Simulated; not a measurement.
**C on a GaAs(100) slab cut from the F-43m phase: an adsorbate along a line and in height**

How does the energy of C on a GaAs(100) slab cut from the F-43m phase (4 atoms of substrate and one adsorbate in a 1 × 1 cell) change over two coordinates at once? A grid of runs gives the map.

Computed with an electronic-structure code (DFT PBE, scalar-relativistic, plane waves, PAW, unless a step's input says otherwise).

2 further runs of the same task are left out: 2 set aside as unsound or not needed. Runs told in other sessions of the task aren't counted.

**1. The starting structure**

The structure is cubic, space group F-43m (No. 216). The conventional cell has a = 5.746 Å, b = 5.746 Å, c = 5.746 Å, α = 90.00°, β = 90.00°, γ = 90.00°. Around Ga (site symmetry -43m) lie 4 As at 2.49 Å. As (site symmetry -43m) is surrounded by 4 Ga at 2.49 Å.

Coordinates:

```
CELL_PARAMETERS angstrom
0.00000 2.87295 2.87295
2.87295 0.00000 2.87295
2.87295 2.87295 0.00000
ATOMIC_POSITIONS crystal
Ga 0.00000 0.00000 0.00000
As 0.75000 0.75000 0.75000
```

This cell was relaxed beforehand with the same method: volume 23.71 Å³/atom, gap on the mesh 0.16 eV.

**2. The clean substrate in the cell of the map**

A dipole layer in the vacuum cancels the field that periodic copies would set up if the slab's two faces differ.

File input.yaml:

```yaml
crystal:
  lattice:
    - [4.062960926, 0.0, 0.0]
    - [0.0, 4.062960926, 0.0]
    - [0.0, 0.0, 21.3904986572]
  atoms:
    - { symbol: As, position: [0.0, 0.5, 0.1869989131] }
    - { symbol: Ga, position: [0.5, 0.5, 0.2541536641] }
    - { symbol: As, position: [0.5, 0.0, 0.3264810857] }
    - { symbol: Ga, position: [0.0, 0.0, 0.3922535324] }
basis:
  ecutwfc: 420
kpoints:
  mp_grid: { grid: [7, 7, 1] }
hamiltonian:
  xc: pbe
  pseudopotentials: { kind: paw, paw: { folder: soft_1 } }
scf:
  occupations: { method: gaussian, width: 0.05 }
output:
  forces: true
  eigenvalues: true
efield:
  axis: 3
  dipole_correction: true
  ramp_width: 0.04
```

On the command line:

```
$ dft run input.yaml --threads 2 --pin off --max-ram 6144MiB --backend cpu --events-out ev --progress --plain --runs-dir out
```

Log (excerpt; [...] marks lines left out):

```text
Warning: RAYON_NUM_THREADS=2 ignored (pool sized by the plan → 2); use --threads N
[...]
Pseudopotentials: kind: paw
Pseudopotential: As, paw, valence charge 15, recommended cutoff 420 eV (normal), <dir>
Pseudopotential: Ga, paw, valence charge 13, recommended cutoff 420 eV (normal), <dir>
Functional definition: PBE
[...]
Crystal: 4 atoms, lattice volume = 353.107 Å³
Basis set: ecut = 420 eV, 6895 PW (Γ), exchange–correlation on 60×60×288 points (8 copies of the dense FFT grid, shifted against one another)
Bands: 34, of which v1, the nominal top of the filled ones, is band 28 counted from 1 (27 counted from 0)
Symmetry: 4 space group operations
Space group: Pmm2 (ITA 25), of the structure as read, at distance tolerance 7.1e-5 Å
k-points: 16 of 49
[...]
SCF iter   1: F=—  HF=-17277.465517 eV  |F-HF|=—  |Δ(HF+E_count)|=         —  Δρ=1.72e-2  dr2=4.43e0  ethr=3.10e-3  p=-0.000 e·Å  D=-1.17e-8 V/Å  ΔV_dip=0.00 eV  dr2_dipole=1.19e0  V_vac-E_F(+/−)=5.50/5.50 eV  ⟨swp⟩=7.5  Hψ=2365  notcnv=0
[...]
SCF iter  12: F=-17276.937208 eV  HF=-17276.937208 eV  |F-HF|=1.47e-8  |Δ(HF+E_count)|=   2.19e-7  Δρ=2.22e-6  dr2=5.43e-8  ethr=1.79e-10  p=0.114 e·Å  D=5.86e-2 V/Å  ΔV_dip=-1.25 eV  dr2_dipole=9.53e-10  V_vac-E_F(+/−)=4.32/5.57 eV  ⟨swp⟩=13.9  Hψ=2558  notcnv=0
[...]
SCF converged after 12 iterations
Free energy (F): -17276.937208 eV
[...]
E sigma→0 (E₀):  -17276.934323 eV
Entropy (-TS):   -0.005771 eV (-1.443 meV/atom)
Fermi energy:    -1.646090 eV
Dipole field:    D = 0.058677 V/Å  (p = 0.114502 e·Å, saw-weighted, corrected)
Work function:   Φ+ = 4.3158 eV   Φ− = 5.5709 eV
Levels:          The Fermi level and band energies are counted from a zero that moves with the ramp; work functions are not
[...]
--- Forces (eV/Å), atoms counted from 1 ---
  atom   1  As     0.00000000     0.00000000     0.43607936
  atom   2  Ga     0.00000000     0.00000000    -0.43100258
  atom   3  As     0.00000000     0.00000000     0.01186065
  atom   4  Ga     0.00000000     0.00000000    -0.01693909
[...]
--- Band table (eV; the first three rows and the last of 16) ---
[...]
```

It took 19 s on 2 threads of Arm Neoverse N1, shared host; peak memory 0.55 GiB.

This gives work function 4.32 eV (top face), 5.57 eV (bottom face); dipole along +c 0.115 e·Å per cell.

**3. The grid**

Atoms count from 1 in the order of the input.

C is moved along a line over the surface and along the normal, above a rigid substrate.

- position of C5 along the first surface vector, from above Ga4: 6 values from 0.00 to 3.39 Å, periodic
- height of C5 above the plane of Ga4: 8 values from 0.11 to 3.73 Å

Nothing else is relaxed. Points are written as (first, second).

Of the runs on the grid, 8 are shown in the steps below; the others differ only in the two coordinates.

**4. Point (2.03 Å, 0.11 Å)**

Changes to input.yaml since step 2:

```diff
@@ -10,2 +10,3 @@
     - { symbol: Ga, position: [0.0, 0.0, 0.3922535324] }
+    - { symbol: C, position: [0.5, 0.0, 0.3973960025], spin: 2.0 }
 basis:
@@ -22,2 +23,5 @@
   eigenvalues: true
+  populations: true
+magnetization:
+  spin_polarized: true
 efield:
```

On the command line:

```
$ dft run input.yaml --threads 2 --pin off --max-ram 6144MiB --backend cpu --events-out ev --progress --plain --runs-dir out
```

Log (excerpt; [...] marks lines left out):

```text
Warning: RAYON_NUM_THREADS=2 ignored (pool sized by the plan → 2); use --threads N
[...]
[... 3 set-up lines as earlier in the session ...]
Pseudopotential: C, paw, valence charge 4, recommended cutoff 420 eV (normal), <dir>
[... 1 set-up line as earlier in the session ...]
[...]
Crystal: 5 atoms, lattice volume = 353.107 Å³
Basis set: ecut = 420 eV, 6895 PW (Γ), exchange–correlation on 60×60×288 points (8 copies of the dense FFT grid, shifted against one another)
Bands: 38, of which v1, the nominal top of the filled ones, is band 30 counted from 1 (29 counted from 0)
[... 1 set-up line as earlier in the session ...]
k-points: 16 of 49
[...]
Starting moments: Σ|m| = 2 μB on 1 of 5 sites
[...]
Free energy (F): -17521.503334 eV
[...]
E sigma→0 (E₀):  -17521.501001 eV
Entropy (-TS):   -0.004667 eV (-0.933 meV/atom)
Fermi energy:    -1.424181 eV
Dipole field:    D = 0.019497 V/Å  (p = 0.038046 e·Å, saw-weighted, corrected)
Work function:   Φ+ = 4.8458 eV   Φ− = 5.2629 eV
Levels:          The Fermi level and band energies are counted from a zero that moves with the ramp; work functions are not
[...]
--- Forces (eV/Å), atoms counted from 1 ---
  atom   1  As     0.00000000     0.00000000     0.59662696
  atom   2  Ga     0.00000000     0.00000000    -1.35806881
  atom   3  As     0.00000000     0.00000000   -17.99183729
  atom   4  Ga     0.00000000     0.00000000     1.87676906
  atom   5  C      0.00000000     0.00000000    16.87651123
[...]
--- Band table (eV; the first three rows and the last of 32) ---
[...]
--- Löwdin populations: 5 sites ---
  site symbol       q [e]    m [muB]
     0     As     14.9970     0.1948
     1     Ga     13.0664     0.0148
     2     As     14.3760     0.0241
     3     Ga     12.6521     0.0223
     4      C      4.6916     0.0370
  spilling = 0.003616 (of n_electrons = 60.000000)
```

Run time: 88 s. Hardware: 2 threads of Arm Neoverse N1, shared host; peak memory 0.71 GiB.

This gives work function 4.85 eV (top face), 5.26 eV (bottom face); dipole along +c 0.038 e·Å per cell.

**5. Grid point (2.03 Å, 1.12 Å)**

Changes to input.yaml since step 4:

```diff
@@ -10,3 +10,3 @@
     - { symbol: Ga, position: [0.0, 0.0, 0.3922535324] }
-    - { symbol: C, position: [0.5, 0.0, 0.3973960025], spin: 2.0 }
+    - { symbol: C, position: [0.5, 0.0, 0.444613228], spin: 2.0 }
 basis:
```

On the command line:

```
$ dft run input.yaml --threads 2 --pin off --max-ram 6144MiB --backend cpu --events-out ev --progress --plain --runs-dir out
```

Log (excerpt; [...] marks lines left out):

```text
[...]
SCF converged after 19 iterations
Magnetization: 1.1072 μB (30.5536 up, 29.4464 down)
Absolute magnetization: 1.1776 μB (∫|ρ↑−ρ↓|, with the PAW one-centre terms)
Spin contamination: 0.0267 ħ² per cell (⟨S²⟩ above its minimum at these occupations)
Per-site moments (μB) at R_I (Å): [(0.04084403707720014, 1.0263186773019004), (0.019079908248113786, 1.0263186773019004), (-0.005758217218396816, 1.0193254580107312), (0.012973781952794508, 0.9569033481490182), (0.6294608479350912, 0.9569033481490182)]
Free energy (F): -17523.113554 eV
[...]
E sigma→0 (E₀):  -17523.111704 eV
Entropy (-TS):   -0.003700 eV (-0.740 meV/atom)
Fermi energy:    -1.826168 eV
Dipole field:    D = -0.008797 V/Å  (p = -0.017166 e·Å, saw-weighted, corrected)
Work function:   Φ+ = 5.7186 eV   Φ− = 5.5304 eV
Levels:          The Fermi level and band energies are counted from a zero that moves with the ramp; work functions are not
[...]
--- Forces (eV/Å), atoms counted from 1 ---
  atom   1  As     0.00000000     0.00000000     0.40729211
  atom   2  Ga     0.00000000     0.00000000    -0.42712386
  atom   3  As     0.00000000     0.00000000    -0.23858497
  atom   4  Ga     0.00000000     0.00000000     1.86024931
  atom   5  C      0.00000000     0.00000000    -1.60182483
[...]
--- Band table (eV; the first three rows and the last of 32) ---
[...]
--- Löwdin populations: 5 sites ---
  site symbol       q [e]    m [muB]
     0     As     15.0122     0.0940
     1     Ga     12.9849     0.0427
     2     As     14.8984    -0.0222
     3     Ga     12.6706     0.0386
     4      C      4.2891     0.9434
  spilling = 0.002414 (of n_electrons = 60.000000)
```

It took 75 s on 2 threads of Arm Neoverse N1, shared host; peak memory 0.72 GiB.

Read from this run: work function 5.72 eV (top face), 5.53 eV (bottom face); dipole along +c -0.017 e·Å per cell.

**6. The run at (2.03 Å, 2.13 Å)**

Changes to input.yaml since step 5:

```diff
@@ -10,3 +10,3 @@
     - { symbol: Ga, position: [0.0, 0.0, 0.3922535324] }
-    - { symbol: C, position: [0.5, 0.0, 0.444613228], spin: 2.0 }
+    - { symbol: C, position: [0.5, 0.0, 0.4918304536], spin: 2.0 }
 basis:
```

On the command line:

```
$ dft run input.yaml --threads 2 --pin off --max-ram 6144MiB --backend cpu --events-out ev --progress --plain --runs-dir out
```

Log (excerpt; [...] marks lines left out):

```text
Warning: RAYON_NUM_THREADS=2 ignored (pool sized by the plan → 2); use --threads N
[...]
[... 5 set-up lines as earlier in the session ...]
[...]
Crystal: 5 atoms, lattice volume = 353.107 Å³
Basis set: ecut = 420 eV, 6895 PW (Γ), exchange–correlation on 60×60×288 points (8 copies of the dense FFT grid, shifted against one another)
Bands: 38, of which v1, the nominal top of the filled ones, is band 30 counted from 1 (29 counted from 0)
[... 1 set-up line as earlier in the session ...]
k-points: 16 of 49
[...]
Starting moments: Σ|m| = 2 μB on 1 of 5 sites
[...]
Free energy (F): -17521.394629 eV
[...]
E sigma→0 (E₀):  -17521.391309 eV
Entropy (-TS):   -0.006640 eV (-1.328 meV/atom)
Fermi energy:    -1.942611 eV
Dipole field:    D = -0.021197 V/Å  (p = -0.041363 e·Å, saw-weighted, corrected)
Work function:   Φ+ = 6.0293 eV   Φ− = 5.5759 eV
Levels:          The Fermi level and band energies are counted from a zero that moves with the ramp; work functions are not
[...]
--- Forces (eV/Å), atoms counted from 1 ---
  atom   1  As     0.00000000     0.00000000     0.40982275
  atom   2  Ga     0.00000000     0.00000000    -0.34162622
  atom   3  As     0.00000000     0.00000000    -0.18157179
  atom   4  Ga     0.00000000     0.00000000     1.41473060
  atom   5  C      0.00000000     0.00000000    -1.30136166
[...]
--- Band table (eV; the first three rows and the last of 32) ---
[...]
--- Löwdin populations: 5 sites ---
  site symbol       q [e]    m [muB]
     0     As     15.0032    -0.0769
     1     Ga     12.9861     0.0203
     2     As     14.9914    -0.0468
     3     Ga     12.7959    -0.0435
     4      C      4.1114     1.7756
  spilling = 0.001866 (of n_electrons = 60.000000)
```

Wall time 86 s (2 threads of Arm Neoverse N1, shared host); peak memory 0.73 GiB.

Read from this run: work function 6.03 eV (top face), 5.58 eV (bottom face); dipole along +c -0.041 e·Å per cell.

**7. Point (2.03 Å, 3.03 Å)**

Changes to input.yaml since step 6:

```diff
@@ -10,3 +10,3 @@
     - { symbol: Ga, position: [0.0, 0.0, 0.3922535324] }
-    - { symbol: C, position: [0.5, 0.0, 0.4918304536], spin: 2.0 }
+    - { symbol: C, position: [0.5, 0.0, 0.533905209], spin: 2.0 }
 basis:
```

On the command line:

```
$ dft run input.yaml --threads 2 --pin off --max-ram 6144MiB --backend cpu --events-out ev --progress --plain --runs-dir out
```

Log (excerpt; [...] marks lines left out):

```text
[...]
SCF converged after 28 iterations
Magnetization: 1.8550 μB (30.9275 up, 29.0725 down)
Absolute magnetization: 2.3404 μB (∫|ρ↑−ρ↓|, with the PAW one-centre terms)
Spin contamination: 0.2430 ħ² per cell (⟨S²⟩ above its minimum at these occupations)
Per-site moments (μB) at R_I (Å): [(0.01818039047425859, 1.0263186773019004), (-0.0026255437093623876, 1.0263186773019004), (-0.03161621583929526, 1.0193254580107312), (-0.05977800843534231, 1.0193254580107312), (1.8351654468810963, 1.5047948471363548)]
Free energy (F): -17520.611108 eV
[...]
E sigma→0 (E₀):  -17520.607313 eV
Entropy (-TS):   -0.007591 eV (-1.518 meV/atom)
Fermi energy:    -1.917686 eV
Dipole field:    D = -0.027431 V/Å  (p = -0.053529 e·Å, saw-weighted, corrected)
Work function:   Φ+ = 6.1455 eV   Φ− = 5.5587 eV
Levels:          The Fermi level and band energies are counted from a zero that moves with the ramp; work functions are not
[...]
--- Forces (eV/Å), atoms counted from 1 ---
  atom   1  As     0.00000000     0.00000000     0.39993975
  atom   2  Ga     0.00000000     0.00000000    -0.34443597
  atom   3  As     0.00000000     0.00000000    -0.01139518
  atom   4  Ga     0.00000000     0.00000000     0.49806404
  atom   5  C      0.00000000     0.00000000    -0.54216765
[...]
--- Band table (eV; the first three rows and the last of 32) ---
[...]
--- Löwdin populations: 5 sites ---
  site symbol       q [e]    m [muB]
     0     As     15.0036     0.0514
     1     Ga     12.9840    -0.0126
     2     As     15.0204    -0.0541
     3     Ga     12.8056    -0.1558
     4      C      4.0797     2.0260
  spilling = 0.001778 (of n_electrons = 60.000000)
```

It took 85 s on 2 threads of Arm Neoverse N1, shared host; peak memory 0.73 GiB.

Read from this run: work function 6.15 eV (top face), 5.56 eV (bottom face); dipole along +c -0.054 e·Å per cell.

[end of part 1 of 2]
